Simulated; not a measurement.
# GaPHS (doublet): geometry optimisation

Where does this start of GaPHS (doublet) end when it is relaxed?

Method: UKS PBE0/def2-TZVP; program: unnamed code, Gaussian basis.

### Step 1. Starting geometry

4 atoms, charge 0, spin multiplicity 2.

Atoms are counted from 1 here; the program's logs count them from 0.

Bond lengths: P1–Ga2 2.231 Å, Ga2–S3 2.288 Å, S3–H4 1.333 Å. Angles: P1–Ga2–S3 171.3°, Ga2–S3–H4 92.8°.

The start was built by rule and, where that kept it together, relaxed with GFN2-xTB. Sticks and bond lists go by distance. No spin-orbit coupling is included. 

### Step 2. The run

The input, in.yaml:

```yaml
crystal:
  periodic: [false, false, false]
  atoms:
    - {symbol: P, position_ang: [-2.870260, -0.161805, -0.001080]}
    - {symbol: Ga, position_ang: [-0.639097, -0.154937, -0.000996]}
    - {symbol: S, position_ang: [1.623932, -0.495051, -0.001835]}
    - {symbol: H, position_ang: [1.885425, 0.811793, 0.003912]}
basis:
  gaussian: {orbitals: def2-TZVP}
magnetization: {spin_polarized: true, initial_magnetization: 1}
hamiltonian: {xc: pbe0}
relax: {f_tol: 0.004, max_steps: 80}
```

The run is started by

```bash
$ dft run in.yaml --threads 1 --pin off --events-out ev --progress --plain --max-ram 2176MiB
```

Output:

```text
Functional definition: PBE0
  name "PBE0"
  cite "Adamo & Barone, J. Chem. Phys. 110, 6158 (1999) doi:10.1063/1.478522"
  cite "Perdew, Burke & Ernzerhof, Phys. Rev. Lett. 77, 3865 (1996) doi:10.1103/PhysRevLett.77.3865"
  parent pbe
  parameter a = 0.25
  parameter kappa = 0.804
  parameter beta = 0.06672455060314922
  exchange = (1 - a)*pbe_x(kappa = kappa, mu = beta*pi^2/3) + a*exact_x
  correlation = pbe_c(beta = beta)
1010 factors; their error is unknown
mean field evaluation 1: about -72502.1467 eV, gradient 2.1e1 eV
mean field evaluation 2: about -72496.9303 eV, gradient 3.8e1 eV
mean field evaluation 4: about -72504.0792 eV, gradient 1.8e0 eV
mean field evaluation 8: about -72504.1019 eV, gradient 4.1e-2 eV
mean field evaluation 16: about -72504.3204 eV, gradient 1.1e-3 eV
mean field evaluation 32: about -72504.2021 eV, gradient 2.6e0 eV
mean field -72504.32042433 eV, -2664.4846304008 hartree, gradient 2.1e-7 eV, S^2 0.759512; 4 other end points of the search recorded, 0 dependent functions left out
the calculation of the forces begins
reference -72504.32044822 eV, -2664.4846312786 hartree; 32, 31 occupied and 96, 97 virtual orbitals, 1010 factors
relax step   1: F+E_penalty+E_count = -72504.32042433 eV  Δ(F+E_penalty+E_count) = +0.000e0 eV  max|allowed force component| = 1.264e0 eV/Å  Δτ_max = 0.0000 Å  (142 SCF iters, accepted)
these checks for a lower state are left out or cut short: starts, cluster_reference, orbital_swaps, neighbouring_geometries, increment
1010 factors; their error is unknown
mean field -72504.45411512 eV, -2664.4895434466 hartree, gradient 1.8e-7 eV, S^2 0.757924; 0 other end points of the search recorded, 0 dependent functions left out
the calculation of the forces begins
reference -72504.45413881 eV, -2664.4895443170 hartree; 32, 31 occupied and 96, 97 virtual orbitals, 1010 factors
relax step   2: F+E_penalty+E_count = -72504.45411512 eV  Δ(F+E_penalty+E_count) = -1.337e-1 eV  max|allowed force component| = 3.130e-1 eV/Å  Δτ_max = 0.0942 Å  (85 SCF iters, accepted)
these checks for a lower state are left out or cut short: starts, cluster_reference, orbital_swaps, neighbouring_geometries, increment
1010 factors; their error is unknown
mean field evaluation 64: about -72504.4636 eV, gradient 2.3e-5 eV
mean field -72504.46356621 eV, -2664.4898907678 hartree, gradient 2.2e-7 eV, S^2 0.757476; 0 other end points of the search recorded, 0 dependent functions left out
the calculation of the forces begins
reference -72504.46358989 eV, -2664.4898916377 hartree; 32, 31 occupied and 96, 97 virtual orbitals, 1010 factors
relax step   3: F+E_penalty+E_count = -72504.46356621 eV  Δ(F+E_penalty+E_count) = -9.451e-3 eV  max|allowed force component| = 1.045e-1 eV/Å  Δτ_max = 0.0735 Å  (82 SCF iters, accepted)
these checks for a lower state are left out or cut short: starts, cluster_reference, orbital_swaps, neighbouring_geometries, increment
1010 factors; their error is unknown
mean field -72504.46617501 eV, -2664.4899866394 hartree, gradient 3.4e-7 eV, S^2 0.757383; 0 other end points of the search recorded, 0 dependent functions left out
the calculation of the forces begins
reference -72504.46619872 eV, -2664.4899875106 hartree; 32, 31 occupied and 96, 97 virtual orbitals, 1010 factors
relax step   4: F+E_penalty+E_count = -72504.46617501 eV  Δ(F+E_penalty+E_count) = -2.609e-3 eV  max|allowed force component| = 1.122e-1 eV/Å  Δτ_max = 0.0584 Å  (81 SCF iters, accepted)
these checks for a lower state are left out or cut short: starts, cluster_reference, orbital_swaps, neighbouring_geometries, increment
1010 factors; their error is unknown
mean field evaluation 96: about -72504.4671 eV, gradient 3.9e-6 eV
mean field -72504.46705307 eV, -2664.4900189075 hartree, gradient 3.9e-6 eV, S^2 0.757441; 0 other end points of the search recorded, 0 dependent functions left out
the calculation of the forces begins
reference -72504.46707677 eV, -2664.4900197783 hartree; 32, 31 occupied and 96, 97 virtual orbitals, 1010 factors
relax step   5: F+E_penalty+E_count = -72504.46705307 eV  Δ(F+E_penalty+E_count) = -8.781e-4 eV  max|allowed force component| = 1.563e-2 eV/Å  Δτ_max = 0.0168 Å  (49 SCF iters, accepted)
these checks for a lower state are left out or cut short: starts, cluster_reference, orbital_swaps, neighbouring_geometries, increment
1010 factors; their error is unknown
mean field -72504.46706781 eV, -2664.4900194490 hartree, gradient 5.9e-6 eV, S^2 0.757438; 0 other end points of the search recorded, 0 dependent functions left out
the calculation of the forces begins
reference -72504.46709151 eV, -2664.4900203200 hartree; 32, 31 occupied and 96, 97 virtual orbitals, 1010 factors
relax step   6: F+E_penalty+E_count = -72504.46706781 eV  Δ(F+E_penalty+E_count) = -1.474e-5 eV  max|allowed force component| = 3.704e-3 eV/Å  Δτ_max = 0.0033 Å  (43 SCF iters, accepted)
1010 factors; their error is unknown
mean field evaluation 128: about -72504.4671 eV, gradient 1.4e-4 eV
mean field -72504.46706781 eV, -2664.4900194490 hartree, gradient 5.9e-6 eV, S^2 0.757438; 3 other end points of the search recorded, 0 dependent functions left out
the calculation of the forces begins
reference -72504.46709151 eV, -2664.4900203200 hartree; 32, 31 occupied and 96, 97 virtual orbitals, 1010 factors
Total energy: -72504.46709151 eV, -2664.4900203200 hartree
Atom 0 at    -2.732138    -0.085501    -0.000824 Å, force     0.001205    -0.000371     0.000000 eV/Å
Atom 1 at    -0.604264    -0.263305    -0.001263 Å, force    -0.000401     0.000231    -0.000002 eV/Å
Atom 2 at     1.564136    -0.490392    -0.001921 Å, force    -0.000769     0.003704     0.000017 eV/Å
Atom 3 at     1.772266     0.839199     0.004009 Å, force    -0.000035    -0.003564    -0.000015 eV/Å
Dipole moment:     0.494335     0.125042     0.000636 e Å
```

Wall time 2.9 min (1 thread of Arm Neoverse V1, shared host); peak memory 0.57 GiB.

Energy and force along the way:

| step | energy from step 1 (eV) | largest force component (eV/Å) |
| --- | --- | --- |
| 1 | 0.0000 | 1.2638 |
| 2 | -0.1337 | 0.3130 |
| 3 | -0.1431 | 0.1045 |
| 4 | -0.1458 | 0.1122 |
| 5 | -0.1466 | 0.0156 |
| 6 | -0.1466 | 0.0037 |

Bonds that changed most:

| bond | before (Å) | after (Å) | change (Å) |
| --- | --- | --- | --- |
| Ga2–S3 | 2.288 | 2.180 | -0.108 |
| P1–Ga2 | 2.231 | 2.135 | -0.096 |
| S3–H4 | 1.333 | 1.346 | +0.013 |

Mulliken charges at the end point, from the report:

| atom | value (e) |
| --- | --- |
| P1 | -0.22 |
| Ga2 | 0.32 |
| S3 | -0.28 |
| H4 | 0.18 |

At the end: Bond lengths: P1–Ga2 2.135 Å, Ga2–S3 2.180 Å, S3–H4 1.346 Å. Angles: P1–Ga2–S3 178.8°, Ga2–S3–H4 92.9°.

### Step 3. Results

| quantity | value |
| --- | --- |
| steps | 6 |
| energy gained | 0.147 eV |
| shift from the start (rms) | 0.117 Å |
| total energy | -72504.4671 eV |
| dipole moment | 2.45 D |
| ⟨S²⟩ | 0.757 |

In words: The bonds of the start are those of the end. Ga2–S3 went from 2.288 to 2.180 Å. No vibrations were run, so this is a stationary point, not a proven minimum, and this spin need not be the ground state's.
